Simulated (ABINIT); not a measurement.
# MnRu (P-6m2) in ABINIT: optical spectrum with LDA

Aim: the optical spectrum of MnRu with LDA.

Everything below comes from runs of ABINIT 10.8.3 (patched build). Logs are shortened: lines on timing, memory, paths and dates and some standing lists are left out, and cuts for length are marked. The log counts tension as positive stress, the text compression.

## (1) The structure

It takes space group P-6m2 (No. 187, hexagonal). Conventional cell: a = 2.625 Å, b = 2.625 Å, c = 4.066 Å, α = 90.00°, β = 90.00°, γ = 120.00°. Ru (site symmetry -6m2) has 6 Mn at 2.54 Å and 6 Ru at 2.63 Å as nearest neighbours. Around Mn (site symmetry -6m2) lie 6 Ru at 2.54 Å and 6 Mn at 2.63 Å.

The cell comes from a database or a generator and needn't be the stable form of this composition.

## (2) Optical spectrum, LDA, collinear spin, ferromagnetic start

Input file run.abi:

```
# Datasets
ndtset 3

# Pseudopotentials
pp_dirpath "./"
pseudos "Ru.upf, Mn.upf"

# Structure
acell 4.9609451966 4.9609451967 7.6826950712
rprim
     1.0000000000     0.0000000000     0.0000000000
    -0.5000000000     0.8660254038     0.0000000000
     0.0000000000     0.0000000000     1.0000000000
ntypat 2
znucl 44 25
natom 2
typat 1 2
xred
            1/3            2/3            0.0
            2/3            1/3            1/2

# Plane-wave basis
ecut 46.0

# k points
ngkpt 20 20 12
nshiftk 1
shiftk 0.0 0.0 0.5
istwfk *1

# Exchange and correlation
ixc 7

# Bands and occupations
occopt 7
tsmear 0.1 eV

# Spin
nsppol 2
spinat
     0.0000000000     0.0000000000     1.0000000000
     0.0000000000     0.0000000000     4.0000000000

# SCF cycle
nstep 80

# Output
iomode 3
prteig 0
prtebands 0

# Dataset 1: ground state
nband1 21
tolvrs1 1.0e-12
prtden1 1
prtwf1 0
kptopt1 1

# Dataset 2: empty bands at fixed density
iscf2 -3
getden2 1
nband2 28
nbdbuf2 4
tolwfr2 1.0e-12
nstep2 120
prtden2 0
kptopt2 1

# Dataset 3: wave functions and velocity matrix elements in the full zone
optdriver3 8
wfk_task3 "wfk_optics_fullbz"
getwfk3 2
nband3 24
kptopt3 1
prtevk3 1
inclvkb3 2
```

Input file optic.abi:

```
&FILES
 ddkfile_1 = 'runo_DS3_1_EVK.nc',
 ddkfile_2 = 'runo_DS3_2_EVK.nc',
 ddkfile_3 = 'runo_DS3_3_EVK.nc',
 wfkfile = 'runo_DS3_WFK.nc'
/
&PARAMETERS
 broadening = 0.001837,
 domega = 0.002,
 maxomega = 0.8,
 scissor = 0.000000,
 tolerance = 0.002
/
&COMPUTATIONS
 num_lin_comp = 2,
 lin_comp = 11,33,
 num_nonlin_comp = 0
/
```

Potentials or basis: PseudoDojo NC SR LDA v0.4.1 standard.

Run with:

```bash
> mpirun --bind-to none -np 4 abinit run.abi > log 2>&1
> optic optic.abi > optic.log 2>&1
```

run.abo:

```text
.Version 10.8.3 of ABINIT
 DATASET    1 : space group P-6 m 2 (#187); Bravais hP (primitive hexag.)
================================================================================
 Values of the parameters that define the memory need for DATASET  1.
     intxc =       0    ionmov =       0      iscf =       7    lmnmax =       6
     lnmax =       6     mgfft =      48  mpssoang =       3    mqgrid =    3001
     natom =       2  nloc_mem =       1    nspden =       2   nspinor =       1
    nsppol =       2      nsym =      12    n1xccc =    2501    ntypat =       2
    occopt =       7   xclevel =       1
       mpw =        2467          nfft =       49152          nkpt =         264
================================================================================
================================================================================
[... 13 lines left out ...]
 DATASET    3 : space group P-6 m 2 (#187); Bravais hP (primitive hexag.)
================================================================================
 Values of the parameters that define the memory need for DATASET  3.
     intxc =       0    ionmov =       0      iscf =       7    lmnmax =       6
     lnmax =       6     mgfft =      48  mpssoang =       3    mqgrid =    3001
     natom =       2  nloc_mem =       1    nspden =       2   nspinor =       1
    nsppol =       2      nsym =      12    n1xccc =    2501    ntypat =       2
    occopt =       7   xclevel =       1
       mpw =        2467          nfft =       49152          nkpt =         264
================================================================================
================================================================================

--------------------------------------------------------------------------------
------------- Echo of variables that govern the present computation ------------
--------------------------------------------------------------------------------
 -outvars: echo values of preprocessed input variables --------
            acell      4.9609451966E+00  4.9609451967E+00  7.6826950712E+00 Bohr
              amu      1.01070000E+02  5.49380500E+01
             ecut      4.60000000E+01 Hartree
           getden1          0
           getden2          1
           getden3          0
           getwfk1          0
           getwfk2          0
           getwfk3          2
             iscf1          7
             iscf2         -3
             iscf3          7
              ixc           7
           jdtset        1    2    3
                       outvar_i_n : Printing only first  50 k-points.
         kptrlatt       20    0    0      0   20    0      0    0   12
          kptrlen      9.21923409E+01
            natom           2
            nband1         21
            nband2         28
            nband3         24
           nbdbuf1          0
           nbdbuf2          4
           nbdbuf3          0
           ndtset           3
            ngfft          32      32      48
             nkpt         264
           nspden           2
           nsppol           2
            nstep1         80
            nstep2        120
            nstep3         80
             nsym          12
           ntypat           2
                       prtocc : prtvol=0, do not print more k-points.
                       1.000000  1.000000  1.000000  1.000000  1.000000  1.000000
                       1.000000  1.000000  1.000000  1.000000  1.000000  1.000000
                       1.000000  1.000000  1.000000  1.000000  0.000000  0.000000
                       0.000000  0.000000  0.000000
                       1.000000  1.000000  1.000000  1.000000  1.000000  1.000000
                       1.000000  1.000000  1.000000  1.000000  1.000000  1.000000
                       1.000000  1.000000  1.000000  1.000000  0.000000  0.000000
                       0.000000  0.000000  0.000000
                       1.000000  1.000000  1.000000  1.000000  1.000000  1.000000
                       1.000000  1.000000  1.000000  1.000000  1.000000  1.000000
                       1.000000  1.000000  1.000000  1.000000  0.000000  0.000000
                       0.000000  0.000000  0.000000
                       1.000000  1.000000  1.000000  1.000000  1.000000  1.000000
                       1.000000  1.000000  1.000000  1.000000  1.000000  1.000000
                       1.000000  1.000000  1.000000  1.000000  0.000000  0.000000
                       0.000000  0.000000  0.000000
[... 636 lines left out ...]
                       1.000000  1.000000  1.000000  1.000000  0.000000  0.000000
                       0.000000  0.000000  0.000000  0.000000  0.000000  0.000000
[... 331 lines left out ...]
...

 Integrated electronic and magnetization densities in atomic spheres:
 ------------------------------------------------------------------------------------------------------------
 Radius=ratsph(iatom), smearing ratsm=  0.0000. Diff(up-dn)=approximate z local magnetic moment.
    Atom    Radius    up_density   dn_density  Total(up+dn)  Diff(up-dn)
    1 Ru   2.00000     6.460801     6.460801     12.921602     0.000000
    2 Mn   2.00000     6.504881     6.504881     13.009762    -0.000000
 ------------------------------------------------------------------------------------------------------------
  Sum:                12.965682    12.965683     25.931365    -0.000000
 Total magnetization (from the atomic spheres):               -0.000000
 Total magnetization (exact up - dn):                         -0.000000

================================================================================

 ----iterations are completed or convergence reached----

 Mean square residual over all n,k,spin=   48.928E-14; max=  99.980E-14
 reduced coordinates (array xred) for    2 atoms
       0.333333333333      0.666666666667      0.000000000000
       0.666666666667      0.333333333333      0.500000000000

 cartesian coordinates (angstrom) at end:
    1     -0.00000000001764     1.51567097767953     0.00000000000000
    2      1.31260957039040     0.75783548883976     2.03275357361888
 length scales=  4.960945196600  4.960945196700  7.682695071200 bohr
              =  2.625219140798  2.625219140851  4.065507147238 angstroms
 Eigenvalues (hartree) for nkpt= 264  k points, SPIN UP:
 kpt#   1, nband= 28, wtk=  0.00042, kpt=  0.0000  0.0000  0.0417 (reduced coord)
  -2.30411   -2.09424   -1.17270   -1.16120   -1.16120   -0.99147   -0.97431   -0.97431
   0.28320    0.37095    0.49376    0.49376    0.53569    0.55023    0.55023    0.55637
   0.55637    0.63154    0.63485    0.63485    0.96460    1.18005    1.34129    1.38191
   1.43300    1.43300    1.48907    1.48916
      occupation numbers for kpt#   1
   1.00000    1.00000    1.00000    1.00000    1.00000    1.00000    1.00000    1.00000
   1.00000    1.00000    1.00000    1.00000    1.00000    1.00000    1.00000    1.00000
   1.00000    0.00000    0.00000    0.00000    0.00000    0.00000    0.00000    0.00000
   0.00000    0.00000    0.00000    0.00000
 prteigrs : prtvol=0 or 1, do not print more k-points.

 Eigenvalues (hartree) for nkpt= 264  k points, SPIN DOWN:
 kpt#   1, nband= 28, wtk=  0.00042, kpt=  0.0000  0.0000  0.0417 (reduced coord)
  -2.30411   -2.09424   -1.17270   -1.16120   -1.16120   -0.99147   -0.97431   -0.97431
   0.28320    0.37095    0.49376    0.49376    0.53569    0.55023    0.55023    0.55637
   0.55637    0.63154    0.63485    0.63485    0.96460    1.18005    1.34129    1.38191
   1.43300    1.43300    1.48907    1.48916
      occupation numbers for kpt#   1
   1.00000    1.00000    1.00000    1.00000    1.00000    1.00000    1.00000    1.00000
   1.00000    1.00000    1.00000    1.00000    1.00000    1.00000    1.00000    1.00000
   1.00000    0.00000    0.00000    0.00000    0.00000    0.00000    0.00000    0.00000
   0.00000    0.00000    0.00000    0.00000
 prteigrs : prtvol=0 or 1, do not print more k-points.

--- !EnergyTerms
iteration_state     : {dtset: 2, }
comment             : Components of total free energy in Hartree
kinetic             :  8.03882001010436E+01
hartree             :  3.74944869276460E+01
xc                  : -3.51041305244286E+01
Ewald energy        : -1.59804734967157E+02
psp_core            :  6.93681697140164E+00
local_psp           : -1.40087178210495E+02
non_local_psp       :  2.40495156368047E-01
internal            : -2.09936044545622E+02
'-kT*entropy'       : -4.05176882453345E-04
total_energy        : -2.09936449722504E+02
...

--- !EnergyTermsDC
iteration_state     : {dtset: 2, }
comment             : '"Double-counting" decomposition of free energy'
band_energy         : -1.45629292733800E+01
Ewald energy        : -1.59804734967157E+02
psp_core            :  6.93681697140164E+00
xc_dc               : -4.25051967587073E+01
internal            : -2.09936044027843E+02
'-kT*entropy'       : -4.05176882453345E-04
total_energy_dc     : -2.09936449204725E+02
...

================================================================================
== DATASET  3 ==================================================================

--- !DatasetInfo
iteration_state: {dtset: 3, }
dimensions: {natom: 2, nkpt: 264, mband: 24, nsppol: 2, nspinor: 1, nspden: 2, mpw: 2467, }
cutoff_energies: {ecut:  46.0, pawecutdg:  -1.0, }
electrons: {nelect:   3.10000000E+01, charge:   0.00000000E+00, occopt:   7.00000000E+00, tsmear:   3.67493222E-03, }
meta: {optdriver: 8, wfk_task: 7, }
...

 mkfilename : getwfk/=0, take file _WFK from output of DATASET   2.

 Exchange-correlation functional for the present dataset will be:
  LDA: Perdew-Wang 92 LSD fit to Ceperley-Alder data - ixc=7
  J.P.Perdew and Y.Wang, PRB 45, 13244 (1992)

--------------------------------------------------------------------------------

 Computation of velocity matrix elements (DDK)

 Parameters extracted from the Abinit header:
    ecut:     46.0
    nkpt:    4800
    mband:   28
    nsppol:  2
    nspinor: 1
    useylm:  0
    inclvkb: 2
    bmin: 1, bmax: 28
    Computing diagonal and off-diagonal matrix elements
    Between band index bmin: 1, bmax: 28

== END DATASET(S) ==============================================================
================================================================================

 -outvars: echo values of variables after computation  --------
            acell      4.9609451966E+00  4.9609451967E+00  7.6826950712E+00 Bohr
           etotal1    -2.0993644920E+02
           etotal2    -2.0993644920E+02
           etotal3     0.0000000000E+00
            fcart1    -2.1710743549E-28 -1.2534703632E-28 -0.0000000000E+00
                       2.1710743549E-28  1.2534703632E-28 -0.0000000000E+00
            fcart3     0.0000000000E+00  0.0000000000E+00  0.0000000000E+00
                       0.0000000000E+00  0.0000000000E+00  0.0000000000E+00
            rprim      1.0000000000E+00  0.0000000000E+00  0.0000000000E+00
                      -5.0000000000E-01  8.6602540380E-01  0.0000000000E+00
                       0.0000000000E+00  0.0000000000E+00  1.0000000000E+00
           strten1     3.7614659017E-04  3.7614658691E-04  3.7608438931E-04
                       0.0000000000E+00  0.0000000000E+00  4.9738905834E-13
           strten3     0.0000000000E+00  0.0000000000E+00  0.0000000000E+00
                       0.0000000000E+00  0.0000000000E+00  0.0000000000E+00
           xangst     -1.7639279448E-11  1.5156709777E+00  0.0000000000E+00
                       1.3126095704E+00  7.5783548884E-01  2.0327535736E+00
             xred      3.3333333333E-01  6.6666666667E-01  0.0000000000E+00
                       6.6666666667E-01  3.3333333333E-01  5.0000000000E-01
 Calculation completed.
```

It took 8.6 min on 4 MPI ranks of Intel Xeon 6975P-C (Granite Rapids), shared host; peak memory 16 GiB.

What came out:

```yaml
Free_energy: -5712.6618 eV
Pressure: -11.1 GPa
Net_moment: 0.00 μB per cell
```

Dielectric function (mean over the directions given):
| energy (eV) | real part | imaginary part |
| --- | --- | --- |
| 0.33 | 68.37 | 88.90 |
| 1.31 | 51.29 | 45.91 |
| 2.29 | -9.83 | 55.79 |
| 3.37 | -14.38 | 21.86 |
| 4.35 | -12.84 | 10.81 |
| 5.44 | -7.29 | 5.40 |
| 6.42 | -4.57 | 4.40 |
| 7.51 | -3.67 | 2.37 |
| 8.49 | -2.10 | 1.80 |
| 9.58 | -0.50 | 0.98 |
| 10.56 | 0.39 | 1.24 |
| 11.65 | 0.40 | 1.66 |
| 12.63 | 0.88 | 1.84 |
| 13.71 | 0.63 | 2.06 |
| 14.69 | 1.13 | 1.70 |
| 15.78 | 0.95 | 1.63 |
| 16.76 | 1.76 | 2.32 |
| 17.85 | 1.23 | 2.76 |
| 18.83 | -0.52 | 4.34 |
| 19.92 | -0.69 | 2.90 |

Caveat: the intraband (Drude) term is left out; the starting moments collapsed, and a magnetic state may lie lower; small starting moments can end in a higher magnetic state in this program; spectra need much finer meshes, so this one isn't converged; independent-particle spectra lack excitons.
